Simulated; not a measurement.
# K3NbHOF7: field gradients as cell or settings change, part 4 of 4

More tests of how the quadrupolar parameters of K3NbHOF7 respond to changes of cell, atoms or settings. The cell is a structure deposited in the COD. Its positions were relaxed in an earlier run. Planned: equal xy, yz and zx shear strains of -1 %; a check of chi_scale with shift; atom 21 (F) moved by 0.15 Å; atom 19 (F) moved by 0.15 Å.

DFT, PBE, plane-wave PAW, default files, scalar-relativistic, as far as a step names no other.

**5. Atom 19 (F) moved by 0.15 Å**

Input file input.yaml:

```yaml
crystal:
  lattice:
    - [4.42, -7.025, 0.0]
    - [4.42, 7.025, 0.0]
    - [-0.4086323608, 0.0, 6.8177649999]
  atoms:
    - { symbol: K, position: [0.8736191468, 0.6730759417, 0.7794118298] }
    - { symbol: K, position: [0.3269240583, 0.1263808532, 0.7205881702] }
    - { symbol: K, position: [0.1263808532, 0.3269240583, 0.2205881702] }
    - { symbol: K, position: [0.6730759417, 0.8736191468, 0.2794118298] }
    - { symbol: K, position: [0.6555439873, 0.3444560127, 0.25] }
    - { symbol: K, position: [0.3444560127, 0.6555439873, 0.75] }
    - { symbol: Nb, position: [0.1670160025, 0.8329839975, 0.25] }
    - { symbol: Nb, position: [0.8329839975, 0.1670160025, 0.75] }
    - { symbol: H, position: [0.5, 0.5, 0.0] }
    - { symbol: H, position: [0.5, 0.5, 0.5] }
    - { symbol: O, position: [0.0420796402, 0.9579203598, 0.25] }
    - { symbol: O, position: [0.9579203598, 0.0420796402, 0.75] }
    - { symbol: F, position: [0.6435779065, 0.6030022767, 0.4793517357] }
    - { symbol: F, position: [0.3969977233, 0.3564220935, 0.0206482643] }
    - { symbol: F, position: [0.3564220935, 0.3969977233, 0.5206482643] }
    - { symbol: F, position: [0.6030022767, 0.6435779065, 0.9793517357] }
    - { symbol: F, position: [0.3163120753, 0.6836879247, 0.25] }
    - { symbol: F, position: [0.6836879247, 0.3163120753, 0.75] }
    - { symbol: F, position: [0.1587786066, 0.7933413851, 0.5301520366] }
    - { symbol: F, position: [0.2236269407, 0.8581897192, 0.9698479634] }
    - { symbol: F, position: [0.8581897192, 0.2236269407, 0.4698479634] }
    - { symbol: F, position: [0.7763730593, 0.1418102808, 0.0301520366] }
    - { symbol: F, position: [0.966763423, 0.5993237892, 0.1754987096] }
    - { symbol: F, position: [0.4006762108, 0.033236577, 0.3245012904] }
    - { symbol: F, position: [0.033236577, 0.4006762108, 0.8245012904] }
    - { symbol: F, position: [0.5993237892, 0.966763423, 0.6754987096] }
kpoints:
  mp_grid: { grid: [3, 3, 3] }
scf:
  occupations: { method: fermi_dirac, width: 0.02 }
hamiltonian:
  xc: pbe
  pseudopotentials: { kind: paw }
output:
  forces: true
  stress: true
  populations: true
  efg:
    quadrupole_moments_barn: { K: 0.0603, Nb: -0.32, H: 0.00285783, O: -0.02558 }
    contact_densities: true
```

Command:

```console
$ dft run input.yaml --threads 4 --pin off --max-ram 8192MiB --backend cpu --events-out ev --progress --plain --runs-dir out
```

Output:

```text
Warning: RAYON_NUM_THREADS=4 ignored (pool sized by the plan → 4); use --threads N
Nb: output.efg is read without spin–orbit coupling, which moves field gradients at and beside such atoms by some per cent and up to a factor of two; PAW files take it under magnetization.noncollinear and magnetization.spin_orbit
Engine: dft, x86_64-unknown-linux-gnu
Pseudopotentials: kind: paw
Pseudopotential: K, paw, valence charge 9, recommended cutoff 420 eV (normal), K.paw
Pseudopotential: Nb, paw, valence charge 13, recommended cutoff 420 eV (normal), Nb.paw
Pseudopotential: H, paw, valence charge 1, recommended cutoff 420 eV (normal), H.paw
Pseudopotential: O, paw, valence charge 6, recommended cutoff 420 eV (normal), O.paw
Pseudopotential: F, paw, valence charge 7, recommended cutoff 420 eV (normal), F.paw
Functional definition: PBE
  parameter kappa = 0.804
  parameter beta = 0.06672455060314922
  exchange = pbe_x(kappa = kappa, mu = beta*pi^2/3)
  correlation = pbe_c(beta = beta)
Crystal: 26 atoms, lattice volume = 423.390 Å³
Basis set: ecut = 420 eV, 8253 PW (Γ), exchange–correlation on 120×120×96 points (8 copies of the dense FFT grid, shifted against one another)
Bands: 122, of which v1, the nominal top of the filled ones, is band 96 counted from 1 (95 counted from 0)
Symmetry: 1 space group operations
Space group: P1 (ITA 1), of the structure as read, at distance tolerance 7.5e-5 Å
k-points: 14 of 27 (time reversal used)
Non-local potential: K, projectors of the file, l = 0: 3, l = 1: 2, l = 2: 2
Non-local potential: Nb, projectors of the file, l = 0: 3, l = 1: 2, l = 2: 2, l = 3: 1
Non-local potential: H, projectors of the file, l = 0: 2, l = 1: 1
Non-local potential: O, projectors of the file, l = 0: 2, l = 1: 2, l = 2: 1
Non-local potential: F, projectors of the file, l = 0: 2, l = 1: 2, l = 2: 1
PAW form: soft (Blöchl's): semilocal exchange-correlation on the pseudo side does not see the compensation charge
PAW one-centre angular grid: K, 110 points (default); XC on 64 Gauss nodes
PAW one-centre angular grid: Nb, 590 points (default); XC on 64 Gauss nodes
PAW one-centre angular grid: H, 110 points (default); XC on 64 Gauss nodes
PAW one-centre angular grid: O, 110 points (default); XC on 64 Gauss nodes
PAW one-centre angular grid: F, 110 points (default); XC on 64 Gauss nodes
Initial density: superposition of atomic densities (neutral atoms: chi_scale 0, normalization atom), corrected by the library's trained network
Initial wavefunctions: pseudopotential atomic-orbital guess
Functional: x = pbe(κ = 0.804, μ = 0.2195149727645171), c = pbe(β = 0.06672455060314922)
SCF iter   1: F=—  HF=-30843.962762 eV  |F-HF|=—  |Δ(HF+E_count)|=         —  Δρ=2.24e-3  dr2=2.86e-2  ethr=1.77e-3  ⟨swp⟩=6.0  Hψ=6959  notcnv=0  defer=82
preconditioner: auto → Resta (q_TF=auto, 2.391 Å⁻¹)  ε∞=3.0  [insulator: Δε(μ)=4.418 eV  Ē_g=17.015 eV  σ=0.020 eV  W_gap=1.00  n_scr=92 (ndim 8)  ℏωp=23.9 eV  f_vac=0.189  D(μ)=0.00/eV (n_scr^D=0)  ε∞_Penn≈3.0]
SCF iter   2: F=—  HF=-30843.961418 eV  |F-HF|=—  |Δ(HF+E_count)|=   1.34e-3  Δρ=1.32e-3  dr2=8.99e-3  ethr=1.49e-5  ⟨swp⟩=2.1  Hψ=3175  notcnv=0  defer=279
SCF iter   3: F=—  HF=-30843.960788 eV  |F-HF|=—  |Δ(HF+E_count)|=   6.30e-4  Δρ=8.42e-4  dr2=5.06e-3  ethr=4.68e-6  ⟨swp⟩=2.0  Hψ=2466  notcnv=0  defer=279
SCF iter   4: F=—  HF=-30843.959958 eV  |F-HF|=—  |Δ(HF+E_count)|=   8.31e-4  Δρ=3.82e-4  dr2=8.51e-4  ethr=2.64e-6  ⟨swp⟩=2.0  Hψ=2466  notcnv=0  defer=279
SCF iter   5: F=—  HF=-30843.959771 eV  |F-HF|=—  |Δ(HF+E_count)|=   1.86e-4  Δρ=1.56e-4  dr2=1.35e-4  ethr=4.43e-7  ⟨swp⟩=2.0  Hψ=2381  notcnv=0  defer=279
SCF iter   6: F=—  HF=-30843.959760 eV  |F-HF|=—  |Δ(HF+E_count)|=   1.12e-5  Δρ=6.46e-5  dr2=1.28e-5  ethr=7.05e-8  ⟨swp⟩=2.0  Hψ=2181  notcnv=0  defer=279
SCF iter   7: F=—  HF=-30843.959313 eV  |F-HF|=—  |Δ(HF+E_count)|=   4.47e-4  Δρ=2.96e-5  dr2=2.53e-6  ethr=6.68e-9  ⟨swp⟩=2.4  Hψ=2748  notcnv=0  defer=279
SCF iter   8: F=—  HF=-30843.959314 eV  |F-HF|=—  |Δ(HF+E_count)|=   7.10e-7  Δρ=1.35e-5  dr2=7.84e-7  ethr=1.32e-9  ⟨swp⟩=2.6  Hψ=2390  notcnv=0  defer=279
SCF iter   9: F=-30843.959314 eV  HF=-30843.959314 eV  |F-HF|=3.71e-8  |Δ(HF+E_count)|=   3.84e-8  Δρ=4.95e-6  dr2=9.22e-8  ethr=5.21e-11  ⟨swp⟩=10.9  Hψ=9452  notcnv=0
SCF 1 converged in 9 iterations: F = -30843.959314 eV  dr2 = 9.22e-8
SCF converged after 9 iterations
Free energy (F): -30843.959314 eV
Harris-Foulkes:  -30843.959314 eV  (|F-HF|=3.71e-8)
Internal energy: -30843.959314 eV  (E = F + TS)
E sigma→0 (E₀):  -30843.959314 eV
Fermi energy:    3.556888 eV
--- Per-component energies (eV) ---
  E_band       = -1797.100781
  E_kinetic    = 5583.327523
  E_local      = -16572.831706  (includes V_loc(G=0)·N_el)
  E_nonlocal   = 1430.046219
  E_hartree    = 6102.955530
  E_xc         = -2449.510904
  E_vxc        = -3063.848951  (∫ρ·V_xc dr)
  E_paw        = -13957.538783  (= ΣΔE_a)
  E_vpaw       = -1379.732600  (= ΣTr[D̂ρ^β])
  E_aug_tail   = 0.032000  (compensation charges beyond the density's cutoff)
  E_ewald      = -10980.439192
  E_smearing   = -0.000000  (= −TS)
  E_closure    = -0.000000  (closes the sum)
  Σ components = -30843.959314   (vs F -30843.959314, Δ=0.00e0)
--- Forces (eV/Å), atoms counted from 1 ---
  atom   1  K      0.03346107    -0.00696583    -0.01554997
  atom   2  K      0.03269567     0.00743200     0.01014000
  atom   3  K     -0.00469452    -0.01894523    -0.00466642
  atom   4  K      0.00079547     0.01590630    -0.00140605
  atom   5  K     -0.03476878    -0.00092882    -0.00531578
  atom   6  K      0.01945021    -0.01151776     0.01331158
  atom   7  Nb     0.29824823     0.06693486    -0.33998990
  atom   8  Nb    -0.06314062    -0.01675623     0.00257498
  atom   9  H     -0.02010093    -0.00377002     0.00252172
  atom  10  H     -0.02728940     0.00582049     0.00234688
  atom  11  O     -0.04941988     0.04746266    -0.02137995
  atom  12  O     -0.00856144     0.00755081    -0.00175898
  atom  13  F      0.02407667    -0.01562209     0.00490037
  atom  14  F      0.01672067     0.00887318     0.00319365
  atom  15  F      0.02065197     0.00692888    -0.00284811
  atom  16  F      0.01512616    -0.00841728    -0.00799062
  atom  17  F     -0.04637127    -0.03196330    -0.01956295
  atom  18  F      0.02282925     0.00199980    -0.00049630
  atom  19  F     -0.45357659    -0.03554140     0.48536373
  atom  20  F      0.02951918    -0.01436298    -0.04152499
  atom  21  F      0.01497351     0.00697266    -0.00097906
  atom  22  F      0.00836849     0.00065926    -0.00693748
  atom  23  F     -0.03708900    -0.01223125     0.09741699
  atom  24  F      0.15320585    -0.00154135    -0.15519270
  atom  25  F      0.02673293     0.01644608    -0.00640686
  atom  26  F      0.02815286    -0.01421311     0.01022984
  max |Σ_I F_I| component: 2.10e-4 eV/Å
--- Stress (GPa, compression-positive) ---
        1.681867       0.043185      -0.276530
        0.043185       1.513027      -0.041052
       -0.276529      -0.041052       2.001093
  P = ⅓ Tr σ = 1.7320 GPa (17.320 kbar)
--- PAW observables at the nuclei: V_zz in 10²¹ V/m², potentials from the cell's mean, atoms counted from 1 ---
  atom   1  K  V_zz =    -1.302924   η = 0.3285   by run symmetry: allowed   C_q = -1.8997 MHz
            electrostatic potential = -2064.021418 V   contact ρ = 34766.446421 e/Å³
  atom   2  K  V_zz =    -1.420775   η = 0.1553   by run symmetry: allowed   C_q = -2.0716 MHz
            electrostatic potential = -2064.192444 V   contact ρ = 34766.459831 e/Å³
  atom   3  K  V_zz =    -1.356721   η = 0.0942   by run symmetry: allowed   C_q = -1.9782 MHz
            electrostatic potential = -2064.115717 V   contact ρ = 34766.461963 e/Å³
  atom   4  K  V_zz =    -1.327141   η = 0.1135   by run symmetry: allowed   C_q = -1.9350 MHz
            electrostatic potential = -2064.125344 V   contact ρ = 34766.457564 e/Å³
  atom   5  K  V_zz =    +1.204345   η = 0.5318   by run symmetry: allowed   C_q = +1.7560 MHz
            electrostatic potential = -2063.893512 V   contact ρ = 34766.411018 e/Å³
  atom   6  K  V_zz =    +1.156458   η = 0.5210   by run symmetry: allowed   C_q = +1.6862 MHz
            electrostatic potential = -2063.885779 V   contact ρ = 34766.409100 e/Å³
  atom   7  Nb V_zz =   -14.977111   η = 0.3279   by run symmetry: allowed   C_q = +115.8864 MHz
            electrostatic potential = -6127.151114 V   contact ρ = 540930.999187 e/Å³
  atom   8  Nb V_zz =   -15.641856   η = 0.1437   by run symmetry: allowed   C_q = +121.0299 MHz
            electrostatic potential = -6127.077283 V   contact ρ = 540930.520011 e/Å³
  atom   9  H  V_zz =    +0.846221   η = 0.1862   by run symmetry: allowed   C_q = +0.0585 MHz
            electrostatic potential = -35.290336 V   contact ρ = 2.169561 e/Å³
  atom  10  H  V_zz =    +0.847157   η = 0.1858   by run symmetry: allowed   C_q = +0.0585 MHz
            electrostatic potential = -35.279273 V   contact ρ = 2.169062 e/Å³
  atom  11  O  V_zz =    -5.270055   η = 0.0530   by run symmetry: allowed   C_q = +3.2596 MHz
            electrostatic potential = -618.937850 V   contact ρ = 2160.011429 e/Å³
  atom  12  O  V_zz =    -5.310395   η = 0.0480   by run symmetry: allowed   C_q = +3.2846 MHz
            electrostatic potential = -618.891209 V   contact ρ = 2160.043949 e/Å³
  atom  13  F  V_zz =   +10.429717   η = 0.0945   by run symmetry: allowed
            electrostatic potential = -735.364083 V   contact ρ = 3126.792811 e/Å³
  atom  14  F  V_zz =   +10.447886   η = 0.0976   by run symmetry: allowed
            electrostatic potential = -735.397241 V   contact ρ = 3126.804507 e/Å³
  atom  15  F  V_zz =   +10.467471   η = 0.0956   by run symmetry: allowed
            electrostatic potential = -735.389134 V   contact ρ = 3126.802713 e/Å³
  atom  16  F  V_zz =   +10.399933   η = 0.0951   by run symmetry: allowed
            electrostatic potential = -735.377276 V   contact ρ = 3126.799072 e/Å³
  atom  17  F  V_zz =    +2.379926   η = 0.1924   by run symmetry: allowed
            electrostatic potential = -735.845650 V   contact ρ = 3127.331258 e/Å³
  atom  18  F  V_zz =    +2.368952   η = 0.0650   by run symmetry: allowed
            electrostatic potential = -735.818657 V   contact ρ = 3127.344229 e/Å³
  atom  19  F  V_zz =    +4.799064   η = 0.7729   by run symmetry: allowed
            electrostatic potential = -734.424532 V   contact ρ = 3127.515648 e/Å³
  atom  20  F  V_zz =    +4.885085   η = 0.7673   by run symmetry: allowed
            electrostatic potential = -734.567106 V   contact ρ = 3127.494078 e/Å³
  atom  21  F  V_zz =    +5.046795   η = 0.7482   by run symmetry: allowed
            electrostatic potential = -734.518267 V   contact ρ = 3127.511519 e/Å³
  atom  22  F  V_zz =    +5.058876   η = 0.7452   by run symmetry: allowed
            electrostatic potential = -734.528023 V   contact ρ = 3127.517208 e/Å³
  atom  23  F  V_zz =    +4.654509   η = 0.9491   by run symmetry: allowed
            electrostatic potential = -734.519692 V   contact ρ = 3127.652845 e/Å³
  atom  24  F  V_zz =    +5.182797   η = 0.6106   by run symmetry: allowed
            electrostatic potential = -734.697229 V   contact ρ = 3127.611795 e/Å³
  atom  25  F  V_zz =    +4.859483   η = 0.8190   by run symmetry: allowed
            electrostatic potential = -734.549311 V   contact ρ = 3127.644891 e/Å³
  atom  26  F  V_zz =    +4.883452   η = 0.8198   by run symmetry: allowed
            electrostatic potential = -734.583542 V   contact ρ = 3127.669866 e/Å³
--- Band table (eV; the first three rows and the last of 14) ---
  k-point 0: bands = ["-52.5097", "-52.4629", "-28.8654", "-28.8468", "-28.8348", "-28.8064", "-28.7677", "-28.7230", "-24.9146", "-24.9055", "-24.7522", "-24.6710", "-24.6570", "-24.6010", "-19.8208", "-19.7429", "-19.6792", "-19.6628", "-19.6512", "-19.6245", "-19.1469", "-19.1353", "-19.0947", "-19.0305", "-18.5027", "-18.4830", "-18.2044", "-18.1799", "-13.0450", "-12.9807", "-8.4785", "-8.4676", "-8.4451", "-8.4294", "-8.4155", "-8.4077", "-8.2995", "-8.2727", "-8.2333", "-8.2159", "-8.2096", "-8.2022", "-8.1829", "-8.1505", "-8.1456", "-8.1286", "-8.1086", "-8.0778", "-3.7757", "-3.7329", "-2.8692", "-2.7997", "-2.4767", "-2.4366", "-2.1375", "-1.9422", "-1.7950", "-1.7255", "-1.6837", "-1.6445", "-1.3434", "-1.2177", "-1.1352", "-1.0123", "-0.9561", "-0.8626", "-0.7396", "-0.7290", "-0.6614", "-0.5774", "-0.5464", "-0.5261", "-0.4767", "-0.4664", "-0.3764", "-0.2325", "-0.2020", "-0.1596", "-0.0721", "0.0630", "0.2726", "0.2784", "0.2868", "0.3611", "0.4194", "0.5606", "0.6239", "0.6453", "0.7136", "0.7282", "1.0145", "1.0959", "1.1352", "1.2672", "1.2978", "1.3755", "5.7608", "5.8369", "6.8391", "6.8840", "6.9396", "7.0632", "7.8295", "8.9812", "9.2441", "9.8382", "10.3267", "10.4494", "10.8296", "10.8774", "10.9240", "11.1170", "11.3985", "11.4592", "11.5477", "11.6488", "11.6698", "11.7633", "11.8444", "12.0990", "12.1949", "12.2464"]
[... 3 lines left out ...]
--- Löwdin populations: 26 sites ---
  site symbol       q [e]
     0      K      8.1596
     1      K      8.1613
     2      K      8.1605
     3      K      8.1607
     4      K      8.1491
     5      K      8.1490
     6     Nb     11.2358
     7     Nb     11.2347
     8      H      0.5797
     9      H      0.5795
    10      O      6.5501
    11      O      6.5461
    12      F      7.5936
    13      F      7.5929
    14      F      7.5928
    15      F      7.5932
    16      F      7.6012
    17      F      7.5999
    18      F      7.4928
    19      F      7.5087
    20      F      7.5068
    21      F      7.5062
    22      F      7.4946
    23      F      7.4951
    24      F      7.4937
    25      F      7.4914
  spilling = 0.004016 (of n_electrons = 192.000000)
```

Run time: 16 s. Hardware: 4 threads of an x86-64 CPU, shared host; peak memory 1.6 GiB.

State: gap on the mesh 4.38 eV, largest force 0.665 eV/Å, pressure 1.7 GPa.

What changed since step 1 (V_zz in 10²¹ V/m²; 12 of 26 rows, with the four largest changes of size):

```
site  atoms  V_zz, PBE relaxed  V_zz, moved  η, PBE relaxed  η, moved
  K1      1              -1.34        -1.30            0.08      0.33
  K1      2              -1.34        -1.42            0.08      0.16
  K1      3              -1.34        -1.36            0.08      0.09
  K1      4              -1.34        -1.33            0.08      0.11
  K5      5               1.20         1.20            0.52      0.53
  K5      6               1.20         1.16            0.52      0.52
  Nb      7             -15.65       -14.98            0.14      0.33
  Nb      8             -15.65       -15.64            0.14      0.14
   H      9               0.85         0.85            0.19      0.19
 F19     19               5.06         4.80            0.74      0.77
 F23     23               4.89         4.65            0.81      0.95
 F23     24               4.89         5.18            0.81      0.61
```

The sizes of the gradients above 0.15 moved by 0.5 % in the median, 6 % at the site that moves most (small gradients counted from 0.15; K1, -1.34 to -1.42).

**6. Simulated spectra, from step 5**

These are for the changed cell of step 5 (atom 19 (F) moved by 0.15 Å, ions not relaxed; gap on the mesh 4.38 eV, largest force 0.665 eV/Å, pressure 1.7 GPa).

³⁹K (I = 3/2, Q = 60.30 mb) at 14.1 T, Larmor frequency 28.0 MHz. Second-order quadrupolar shifts of the central transition; chemical shifts are not computed, so all sites share one zero.

```
site  count  C_Q (MHz)     η  ν_Q (MHz)  δ_QIS (ppm)
  K1      1      -1.90  0.33      0.950       -118.8
  K2      1      -2.07  0.16       1.04       -137.5
  K3      1      -1.98  0.09      0.989       -124.7
  K4      1      -1.94  0.11      0.968       -119.5
  K5      1       1.76  0.53      0.878       -107.2
  K6      1       1.69  0.52      0.843        -98.5
```

³⁹K central transition, under fast magic-angle spinning:

(kHz, intensity): (-9.9, 0), (-9.3, 1), (-8.7, 2), (-8.1, 5), (-7.5, 6), (-6.9, 8), (-6.3, 16), (-5.7, 38), (-5.1, 68), (-4.5, 68), (-4.0, 73), (-3.4, 78), (-2.8, 78), (-2.2, 98), (-1.6, 100), (-1.0, 54), (-0.4, 16), (0.2, 0)

**7. Outcome**

The summary covers parts 1 to 4.

```
                                                                                            quantity                                                                                                         value
                                                                                      state (step 1)                                           gap on the mesh 4.39 eV, largest force 0.009 eV/Å, pressure 1.5 GPa
                                                                    V_zz by site, step 1 (10²¹ V/m²)                                 Nb -15.65, F13 10.43, O -5.31, K1 -1.34, H 0.85 (the largest of each element)
                                                                         largest C_Q in size, step 1                                                                                           121 MHz, ⁹³Nb at Nb
                                   step 2 (equal xy, yz and zx shear strains of -1 %) against step 1     1.5 % in the median, 6 % at the site that moves most (small gradients counted from 0.15; H, 0.85 to 0.80)
step 3 (scf.initial_density.chi_scale = 0.1, kpoints.mp_grid.shift = [0.5, 0.5, 0.5]) against step 1                                                                                   less than 0.1 % at any site
                                                 step 4 (atom 21 (F) moved by 0.15 Å) against step 1  0.5 % in the median, 25 % at the site that moves most (small gradients counted from 0.15; F19, 5.06 to 6.31)
                                                 step 5 (atom 19 (F) moved by 0.15 Å) against step 1  0.5 % in the median, 6 % at the site that moves most (small gradients counted from 0.15; K1, -1.34 to -1.42)
```

**Reading.** The largest gradient sits at Nb (1 O at 1.76 Å, 5 F at 1.97–2.10 Å). Against step 1, step 2 (equal xy, yz and zx shear strains of -1 %) moves the gradients by up to 6 % at the worst site (1.5 % in the median). Against step 1, step 4 (atom 21 (F) moved by 0.15 Å) moves the gradients by up to 25 % at the worst site (0.5 % in the median). Against step 1, step 5 (atom 19 (F) moved by 0.15 Å) moves the gradients by up to 6 % at the worst site (0.5 % in the median). For step 5: at 14.1 T the ³⁹K line of the largest coupling listed spans about 8.6 kHz under magic-angle spinning and 23 kHz static, from the quadrupolar part alone (no shift anisotropy). The program warns that gradients near heavy atoms lack spin–orbit coupling.

These are semilocal Kohn-Sham gaps, which aren't the measured quantity. Such gaps usually fall short of the measured ones.
